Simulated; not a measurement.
Set up this calculation, as the native input.

* Task: relaxation of cell and atoms
* Functional: PBEsol
* Potentials or basis: all-electron LAPW, scalar-relativistic
* Basis error allowed: 0.001 eV/atom
* k mesh: 11 × 11 × 6
* Occupations: fermi-dirac, width 0.05 eV
* Spin: no spin polarisation
* Target pressure: 10 GPa

Crystal: MoRu.

```
CELL_PARAMETERS angstrom
2.77741 0.00000 0.00000
-1.38871 2.40531 0.00000
0.00000 0.00000 4.46371
ATOMIC_POSITIONS crystal
Ru 0.33333 0.66667 0.50000
Mo 0.66667 0.33333 0.00000
```

The cell comes from a database or a generator and needn't be the stable form of this composition.

The input as run:

input.yaml

```yaml
crystal:
  lattice:
    - [2.777414796, 0.0, 0.0]
    - [-1.388707398, 2.4053117702, 0.0]
    - [0.0, 0.0, 4.463707]
  atoms:
    - { symbol: Ru, position: [0.3333333333, 0.6666666667, 0.5] }
    - { symbol: Mo, position: [0.6666666667, 0.3333333333, 0.0] }
kpoints:
  mp_grid: { grid: [11, 11, 6] }
scf:
  occupations: { method: fermi_dirac, width: 0.05 }
hamiltonian:
  xc: pbesol
  pseudopotentials: { kind: all_electron, lapw: { basis_error: 0.001 } }
output:
  forces: true
  stress: true
relax:
  f_tol: 0.02
  max_steps: 60
  cell: { p_target: 10 }
```

Potentials or basis: all-electron LAPW, scalar-relativistic.

The run is started by

```bash
$ dft run input.yaml --threads 1 --pin off --max-ram 3072MiB --backend cpu --events-out ev --progress --plain --runs-dir out
```

It gave:

```yaml
Relaxed_volume: 13.88 Å³/atom
Relaxed_cell: a = 2.717 Å, b = 2.717 Å, c = 4.341 Å, α = 90.00°, β = 90.00°, γ = 120.00°
Space_group_after_relaxing_to_0.05_Å: P-6m2 (No. 187)
Energy_change_on_relaxing_the_enthalpy_is_what_falls: -9.2 meV/atom
Ionic_steps: 4
Pressure_after_relaxing: 10.0 GPa
```

Run time: 3.6 min on 1 thread of Intel(R) Xeon(R) Processor @ 2.50GHz (Skylake/Cascade Lake), on a shared host, peak memory 0.41 GiB.
